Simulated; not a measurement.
**RbBr: Cr on a Rb site**

A defect calculation: Cr on a Rb site in RbBr, supercell of 32 sites, in the charges +1, 0, -1.

Computed with an electronic-structure code (DFT PBE, scalar-relativistic, plane waves, PAW, unless a step's input says otherwise).

2 further runs of the same task are left out: 1 that didn't finish, 1 set aside as unsound or not needed.

### Step 1. The starting structure

Symmetry: Fm-3m, No. 225, cubic system. Conventional cell: a = 7.013 Å, b = 7.013 Å, c = 7.013 Å, α = 90.00°, β = 90.00°, γ = 90.00°. Rb (site symmetry m-3m) has 6 Br at 3.51 Å as nearest neighbours. Around Br (site symmetry m-3m) lie 6 Rb at 3.51 Å.

Coordinates:

```
CELL_PARAMETERS angstrom
0.00000 3.50643 3.50643
3.50643 0.00000 3.50643
3.50643 3.50643 0.00000
ATOMIC_POSITIONS crystal
Rb 0.00000 0.00000 0.00000
Br 0.50000 0.50000 0.50000
```

It goes back to an entry of the Materials Project.

It is the result of an earlier relaxation at this level (volume 43.11 Å³/atom; gap on the mesh: 4.20 eV).

The host's static dielectric tensor, from an earlier linear-response run, has a mean of 5.66.

The perfect supercell (rows 1 -3 1; 1 1 -3; 1 1 1 in vectors of this cell) comes from an earlier run at this level (32 atoms, E(σ→0) -96865.1286 eV, gap 4.66 eV on its own mesh).

### Step 2. Setting up the defect

The atom at (0.250, 0.250, 0.500) of the supercell is replaced. The other atoms start on their ideal sites. Its neighbours are 6 Br at 3.51 Å.

### Step 3. Relaxing the defect, charge 0

input.yaml

```yaml
crystal:
  lattice:
    - [-7.0128668368, 7.0128668368, -7.0128668368]
    - [-7.0128668368, -7.0128668368, 7.0128668368]
    - [7.0128668368, 7.0128668368, 7.0128668368]
  atoms:
    - { symbol: Cr, position: [0.25, 0.25, 0.5], spin: 3.0 }
    - { symbol: Rb, position: [0.0, 0.5, 0.5] }
    - { symbol: Rb, position: [0.0, 0.25, 0.75] }
    - { symbol: Rb, position: [0.75, 0.75, 0.5] }
    - { symbol: Rb, position: [0.75, 0.5, 0.75] }
    - { symbol: Rb, position: [0.75, 0.25, 0.0] }
    - { symbol: Rb, position: [0.5, 0.0, 0.5] }
    - { symbol: Rb, position: [0.5, 0.75, 0.75] }
    - { symbol: Rb, position: [0.5, 0.5, 0.0] }
    - { symbol: Rb, position: [0.5, 0.25, 0.25] }
    - { symbol: Rb, position: [0.25, 0.0, 0.75] }
    - { symbol: Rb, position: [0.25, 0.75, 0.0] }
    - { symbol: Rb, position: [0.25, 0.5, 0.25] }
    - { symbol: Rb, position: [0.0, 0.0, 0.0] }
    - { symbol: Rb, position: [0.0, 0.75, 0.25] }
    - { symbol: Rb, position: [0.75, 0.0, 0.25] }
    - { symbol: Br, position: [0.0, 0.0, 0.5] }
    - { symbol: Br, position: [0.75, 0.25, 0.5] }
    - { symbol: Br, position: [0.75, 0.0, 0.75] }
    - { symbol: Br, position: [0.5, 0.5, 0.5] }
    - { symbol: Br, position: [0.5, 0.25, 0.75] }
    - { symbol: Br, position: [0.5, 0.0, 0.0] }
    - { symbol: Br, position: [0.25, 0.75, 0.5] }
    - { symbol: Br, position: [0.25, 0.5, 0.75] }
    - { symbol: Br, position: [0.25, 0.25, 0.0] }
    - { symbol: Br, position: [0.25, 0.0, 0.25] }
    - { symbol: Br, position: [0.0, 0.75, 0.75] }
    - { symbol: Br, position: [0.0, 0.5, 0.0] }
    - { symbol: Br, position: [0.0, 0.25, 0.25] }
    - { symbol: Br, position: [0.75, 0.75, 0.0] }
    - { symbol: Br, position: [0.75, 0.5, 0.25] }
    - { symbol: Br, position: [0.5, 0.75, 0.25] }
  host:
    lattice:
      - [0.0, 3.5064334184, 3.5064334184]
      - [3.5064334184, 0.0, 3.5064334184]
      - [3.5064334184, 3.5064334184, 0.0]
    atoms:
      - { symbol: Rb, position: [0.0, 0.0, 0.0] }
      - { symbol: Br, position: [0.5, 0.5, 0.5] }
basis:
  ecutwfc: 420
  xc_grid: 2
kpoints:
  mp_grid: { grid: [2, 2, 2], shift: [0.5, 0.5, 0.5] }
hamiltonian:
  xc: pbe
scf:
  occupations: { method: gaussian, width: 0.01 }
output:
  forces: true
  stress: false
  eigenvalues: true
  populations: true
  charged_corrections:
    defect_position: [0.25, 0.25, 0.5]
    epsilon: [[5.6602, 0.0, 0.0], [0.0, 5.6602, 0.0], [0.0, 0.0, 5.6602]]
magnetization:
  spin_polarized: true
relax:
  adjacent_minimum: "off"
  f_tol: 0.025
  max_steps: 45
```

Run with:

```console
dft run input.yaml --threads 4 --pin off --max-ram 6144MiB --backend cpu --events-out ev --progress --plain --runs-dir out
```

What it wrote (excerpt; [...] marks lines left out):

```text
Warning: RAYON_NUM_THREADS=4 ignored (pool sized by the plan → 4); use --threads N
[...]
Pseudopotentials: kind: paw
Pseudopotential: Cr, paw, valence charge 14, recommended cutoff 420 eV (normal), Cr.paw
Pseudopotential: Rb, paw, valence charge 9, recommended cutoff 420 eV (normal), Rb.paw
Pseudopotential: Br, paw, valence charge 7, recommended cutoff 420 eV (normal), Br.paw
Functional definition: PBE
[...]
Crystal: 32 atoms, lattice volume = 1379.580 Å³
Basis set: ecut = 420 eV, 26947 PW (Γ), exchange–correlation on 180×180×180 points (8 copies of the dense FFT grid, shifted against one another)
Bands: 164, of which v1, the nominal top of the filled ones, is band 131 counted from 1 (130 counted from 0)
[...]
relax step   4: F+E_penalty+E_count = -96970.79201236 eV  Δ(F+E_penalty+E_count) = -2.433e-2 eV  max|allowed force component| = 2.996e-2 eV/Å  Δτ_max = 0.1174 Å  (7 SCF iters, dr2 threshold 1.43e-6 eV, accepted)
[...]
relax step   5: F+E_penalty+E_count = -96970.79502147 eV  Δ(F+E_penalty+E_count) = -3.009e-3 eV  max|allowed force component| = 4.576e-3 eV/Å  Δτ_max = 0.0200 Å  (7 SCF iters, accepted)
SCF converged after 7 iterations
Magnetization: 5.0000 μB (133.0000 up, 128.0000 down)
Absolute magnetization: 5.0919 μB (∫|ρ↑−ρ↓|, with the PAW one-centre terms)
Spin contamination: 0.0117 ħ² per cell (⟨S²⟩ above its minimum at these occupations)
[...]
Free energy (F): -96970.795021 eV
[...]
E sigma→0 (E₀):  -96970.795021 eV
Fermi energy:    4.735702 eV
[...]
```

### Step 4. The log goes on: Cr on a Rb site (a), charge +0, atoms relaxed at the host's cell

The log, continued (excerpt; [...] marks lines left out):

```text
[...]
--- Forces (eV/Å), atoms counted from 1 ---
  atom   1  Cr    -0.00000000    -0.00000000    -0.00000000
  atom   2  Rb    -0.00000000    -0.00457555     0.00457555
  atom   3  Rb     0.00457555     0.00000000     0.00457555
  atom   4  Rb    -0.00000000    -0.00000000    -0.00000000
  atom   5  Rb    -0.00457555     0.00457555     0.00000000
  atom   6  Rb    -0.00000000    -0.00000000    -0.00000000
[...]
    19     Br      7.6388     0.0033
    20     Br      7.6388     0.0033
    21     Br      7.6836     0.0007
    22     Br      7.6816     0.0003
    23     Br      7.6388     0.0033
    24     Br      7.6816     0.0003
    25     Br      7.6388     0.0033
    26     Br      7.6836     0.0007
    27     Br      7.6836     0.0007
    28     Br      7.6388     0.0033
    29     Br      7.6816     0.0003
    30     Br      7.6836     0.0007
    31     Br      7.6836     0.0007
  spilling = 0.003306 (of n_electrons = 261.000000)
```

Run time: 2.2 min. Hardware: 4 threads of Arm Neoverse V1, shared host; peak memory 3.9 GiB.

The steps of the relaxation:

```csv
step,energy from step 1 (eV/cell),largest force component (eV/Å)
1,0.0000,0.3382
2,-0.2005,0.2378
3,-0.4043,0.0949
4,-0.4286,0.0300
5,-0.4316,0.0046
```

Step 1 is the start.

The largest move, 0.40 Å, is shared by several atoms, Br20 among them.

Total moment 5.00 μB. The largest moments inside atomic spheres (μB): Cr1 (4.47).

### Step 5. Charge 0, second spin start

From the relaxed positions the run starts again with a total moment of 1 μB; the lower of the two states is kept.

input.yaml

```yaml
crystal:
  lattice:
    - [-7.0128668368, 7.0128668368, -7.0128668368]
    - [-7.0128668368, -7.0128668368, 7.0128668368]
    - [7.0128668368, 7.0128668368, 7.0128668368]
  atoms:
    - { symbol: Cr, position: [0.25, 0.25, 0.5], spin: 1.0 }
    - { symbol: Rb, position: [0.0044168869, 0.4955831131, 0.5] }
    - { symbol: Rb, position: [0.0044168869, 0.25, 0.7455831131] }
    - { symbol: Rb, position: [0.75, 0.75, 0.5] }
    - { symbol: Rb, position: [0.7411662261, 0.4955831131, 0.7455831131] }
    - { symbol: Rb, position: [0.75, 0.25, 0.0] }
    - { symbol: Rb, position: [0.4955831131, 0.0044168869, 0.5] }
    - { symbol: Rb, position: [0.4955831131, 0.7411662261, 0.7455831131] }
    - { symbol: Rb, position: [0.4955831131, 0.4955831131, -0.0088337739] }
    - { symbol: Rb, position: [0.4955831131, 0.25, 0.2544168869] }
    - { symbol: Rb, position: [0.25, 0.0044168869, 0.7455831131] }
    - { symbol: Rb, position: [0.25, 0.75, 0.0] }
    - { symbol: Rb, position: [0.25, 0.4955831131, 0.2544168869] }
    - { symbol: Rb, position: [0.0044168869, 0.0044168869, 0.0088337739] }
    - { symbol: Rb, position: [0.0044168869, 0.7588337739, 0.2544168869] }
    - { symbol: Rb, position: [0.7588337739, 0.0044168869, 0.2544168869] }
    - { symbol: Br, position: [0.0288696568, 0.0288696568, 0.5] }
    - { symbol: Br, position: [0.75, 0.25, 0.5] }
    - { symbol: Br, position: [0.75, 0.0, 0.75] }
    - { symbol: Br, position: [0.4711303432, 0.4711303432, 0.5] }
    - { symbol: Br, position: [0.4711303432, 0.25, 0.7211303432] }
    - { symbol: Br, position: [0.5, 0.0, 0.0] }
    - { symbol: Br, position: [0.25, 0.75, 0.5] }
    - { symbol: Br, position: [0.25, 0.4711303432, 0.7211303432] }
    - { symbol: Br, position: [0.25, 0.25, 0.0] }
    - { symbol: Br, position: [0.25, 0.0288696568, 0.2788696568] }
    - { symbol: Br, position: [0.0, 0.75, 0.75] }
    - { symbol: Br, position: [0.0, 0.5, 0.0] }
    - { symbol: Br, position: [0.0288696568, 0.25, 0.2788696568] }
    - { symbol: Br, position: [0.75, 0.75, 0.0] }
    - { symbol: Br, position: [0.75, 0.5, 0.25] }
    - { symbol: Br, position: [0.5, 0.75, 0.25] }
  host:
    lattice:
      - [0.0, 3.5064334184, 3.5064334184]
      - [3.5064334184, 0.0, 3.5064334184]
      - [3.5064334184, 3.5064334184, 0.0]
    atoms:
      - { symbol: Rb, position: [0.0, 0.0, 0.0] }
      - { symbol: Br, position: [0.5, 0.5, 0.5] }
basis:
  ecutwfc: 420
  xc_grid: 2
kpoints:
  mp_grid: { grid: [2, 2, 2], shift: [0.5, 0.5, 0.5] }
hamiltonian:
  xc: pbe
scf:
  occupations: { method: gaussian, width: 0.01 }
output:
  forces: true
  stress: false
  eigenvalues: true
  populations: true
  charged_corrections:
    defect_position: [0.25, 0.25, 0.5]
    epsilon: [[5.6602, 0.0, 0.0], [0.0, 5.6602, 0.0], [0.0, 0.0, 5.6602]]
  write_density: true
  write_potential: true
  elf: true
  volumetric_format: npy
magnetization:
  spin_polarized: true
relax:
  adjacent_minimum: "off"
  f_tol: 0.025
  max_steps: 45
```

Run with:

```console
dft run input.yaml --threads 4 --pin off --max-ram 6144MiB --backend cpu --events-out ev --progress --plain --runs-dir out
```

What it wrote (excerpt; [...] marks lines left out):

```text
Warning: RAYON_NUM_THREADS=4 ignored (pool sized by the plan → 4); use --threads N
[...]
[... 5 set-up lines as earlier in the session ...]
[...]
Crystal: 32 atoms, lattice volume = 1379.580 Å³
[...]
Fermi energy:    4.735524 eV
[...]
--- Forces (eV/Å), atoms counted from 1 ---
  atom   1  Cr    -0.00000000    -0.00000000     0.00000000
  atom   2  Rb    -0.00000000    -0.00458846     0.00458846
  atom   3  Rb     0.00458846     0.00000000     0.00458846
  atom   4  Rb    -0.00000000    -0.00000000    -0.00000000
  atom   5  Rb    -0.00458846     0.00458846     0.00000000
  atom   6  Rb    -0.00000000     0.00000000     0.00000000
  atom   7  Rb    -0.00000000     0.00458846    -0.00458846
  atom   8  Rb    -0.00458846     0.00000000     0.00458846
[...]
--- Band table (eV) ---
```

### Step 6. The output, continued: Cr on a Rb site (a), charge +0, atoms relaxed at the host's cell, started again with a moment of 1 muB

Output, continued (excerpt; [...] marks lines left out):

```text
[...]
--- Relaxed structure (2 steps of the walk, 2 accepted, 0 SCFs on fresh bases) ---
  F+E_penalty+E_count = -96970.79502145 eV   max|allowed force component| = 4.588e-3 eV/Å
  atoms:
    - { symbol: Cr, position: [0.25, 0.25, 0.5] }
    - { symbol: Rb, position: [0.004416886924999999, 0.495583113075, 0.5] }
    - { symbol: Rb, position: [0.004416886925000002, 0.24999999999999997, 0.7455831130750001] }
[...]
    19     Br      7.6388     0.0033
    20     Br      7.6388     0.0033
    21     Br      7.6836     0.0007
    22     Br      7.6816     0.0003
    23     Br      7.6388     0.0033
    24     Br      7.6816     0.0003
    25     Br      7.6388     0.0033
    26     Br      7.6836     0.0007
    27     Br      7.6836     0.0007
    28     Br      7.6388     0.0033
    29     Br      7.6816     0.0003
    30     Br      7.6836     0.0007
    31     Br      7.6836     0.0007
  spilling = 0.003306 (of n_electrons = 261.000000)
```

Run time: 65 s. Hardware: 4 threads of Arm Neoverse V1, shared host; peak memory 3.9 GiB.

Step by step:

```csv
step,energy from step 1 (eV/cell),largest force component (eV/Å)
1,0.0000,0.0046
2,0.0000,0.0046
```

Step 1 is the start. Step 2 solves the same geometry again.

The cell's moment is 5.00 μB; within the atoms' spheres the largest parts sit on Cr1 (4.47).

For the maps the cell is shifted so that the defect's site lies at its middle.

Density in a lattice plane of the grid's cell (edges 12.15 and 12.15 Å, at 0.496 of the third edge), which holds Cr and Rb and Br.

Values in e/Å³, 12 rows by 12 columns:
```
 0.54  0.03  0.01  0.01  0.04  0.39  0.55  0.06  0.01  0.01  0.02  0.33
 0.01  0.01  0.03  0.46  0.26  0.04  0.02  0.01  0.07  0.24  0.09  0.02
 0.00  0.01  0.53  1.19  0.65  0.01  0.01  0.05  0.96  0.91  0.20  0.01
 0.02  0.04  0.34  0.74  0.05  0.02  0.02  0.12  1.04  0.82  0.05  0.01
 0.62  0.33  0.03  0.01  0.02  0.05  0.37  0.17  0.10  0.04  0.01  0.08
 0.16  0.49  0.02  0.01  0.02  0.46 19.88  0.26  0.02  0.01  0.03  0.66
 0.56  0.06  0.01  0.04  0.10  0.20  0.31  0.04  0.02  0.01  0.04  0.39
 0.02  0.01  0.07  0.94  0.96  0.09  0.02  0.02  0.06  0.82  0.26  0.03
 0.00  0.01  0.28  0.78  0.80  0.03  0.01  0.01  0.94  1.33  0.35  0.01
 0.01  0.02  0.10  0.24  0.06  0.01  0.02  0.04  0.33  0.40  0.02  0.01
 0.62  0.26  0.02  0.01  0.01  0.08  0.60  0.33  0.03  0.01  0.01  0.04
 1.00  0.47  0.01  0.00  0.03  0.68  0.16  0.51  0.02  0.00  0.01  0.71
```
Columns run along the first of these edges and rows up along the second, over one cell in 12 and 12 even steps from the bottom left corner. Atoms in the plane (fractional): Cr at (0.50, 0.50), Rb at (0.25, 0.75), Rb at (1.00, 0.00), Rb at (0.74, 0.25), Br at (1.00, 0.50), Br at (0.72, 0.72), Br at (0.50, 0.00), Br at (0.27, 0.28).

ELF in the same plane.

Ten even steps from '0' (0.00) to '9' (0.93):
```
993000003797797300000498
720000000488872000210068
000002663024410036763000
000049898200000589987300
000287078200003892298400
000288894000005960597200
441048720000013899972002
887200000001111366510047
689610000013662110000489
059610000128972000002793
797300001126621000002797
873002566211100000000388
410038999720000004773025
000379308840000069798100
001588139720000395088100
000479998400000398982000
000047762001441047510000
775001200047887200000003
898200000489789720000059
088100003793059620000396
```
Columns run along the first of these edges and rows up along the second, over one cell in 24 and 20 even steps from the bottom left corner. Atoms in the plane (fractional): Cr at (0.50, 0.50), Rb at (0.25, 0.75), Rb at (1.00, 0.00), Rb at (0.74, 0.25), Br at (1.00, 0.50), Br at (0.72, 0.72), Br at (0.50, 0.00), Br at (0.27, 0.28).

Both are smooth fields of the valence electrons: close to the nuclei they are not physical.

Spin density (up less down) in a lattice plane of the grid's cell (edges 12.15 and 12.15 Å, at 0.496 of the third edge), which holds Cr and Rb and Br.

Ten even steps from ' ' (-0.01 e/Å³) to '@' (5.64 e/Å³):
```
                                                
                                                
                                                
                                                
                                                
                                                
                                                
                                                
                        ::..                    
                      --@@::                    
                      ::::                      
                                                
                                                
                                                
                                                
                                                
                                                
                                                
                                                
                                                
```
Columns run along the first of these edges and rows up along the second, over one cell in 24 and 20 even steps from the bottom left corner. Atoms in the plane (fractional): Cr at (0.50, 0.50), Rb at (0.25, 0.75), Rb at (1.00, 0.00), Rb at (0.74, 0.25), Br at (1.00, 0.50), Br at (0.72, 0.72), Br at (0.50, 0.00), Br at (0.27, 0.28).

Maxima of ELF outside the ion cores: 0.89 in the shell around Br, 0.9 Å from Br.

Both starts end within 3 meV of each other, with 5.00 and 5.00 μB.

### Step 7. Charge state +1


input.yaml, as its differences from that of step 5:

```diff
@@ -6,3 +6,3 @@
   atoms:
-    - { symbol: Cr, position: [0.25, 0.25, 0.5], spin: 1.0 }
+    - { symbol: Cr, position: [0.25, 0.25, 0.5], spin: 3.0 }
     - { symbol: Rb, position: [0.0044168869, 0.4955831131, 0.5] }
@@ -46,2 +46,3 @@
       - { symbol: Br, position: [0.5, 0.5, 0.5] }
+total_charge: 1
 basis:
```

Run with:

```console
dft run input.yaml --threads 4 --pin off --max-ram 6144MiB --backend cpu --events-out ev --progress --plain --runs-dir out
```

What it wrote (excerpt; [...] marks lines left out):

```text
Warning: RAYON_NUM_THREADS=4 ignored (pool sized by the plan → 4); use --threads N
[...]
[... 5 set-up lines as earlier in the session ...]
[...]
Crystal: 32 atoms, lattice volume = 1379.580 Å³
[...]
Fermi energy:    3.248017 eV
[...]
--- Forces (eV/Å), atoms counted from 1 ---
  atom   1  Cr    -0.00000000    -0.00000000     0.00000000
  atom   2  Rb    -0.00000000     0.00149492    -0.00149492
  atom   3  Rb    -0.00149492    -0.00000000    -0.00149492
  atom   4  Rb    -0.00000000    -0.00000000    -0.00000000
  atom   5  Rb     0.00149492    -0.00149492    -0.00000000
  atom   6  Rb    -0.00000000     0.00000000     0.00000000
  atom   7  Rb     0.00000000    -0.00149492     0.00149492
  atom   8  Rb     0.00149492     0.00000000    -0.00149492
[...]
```

(Continued in part 2 of 4.)
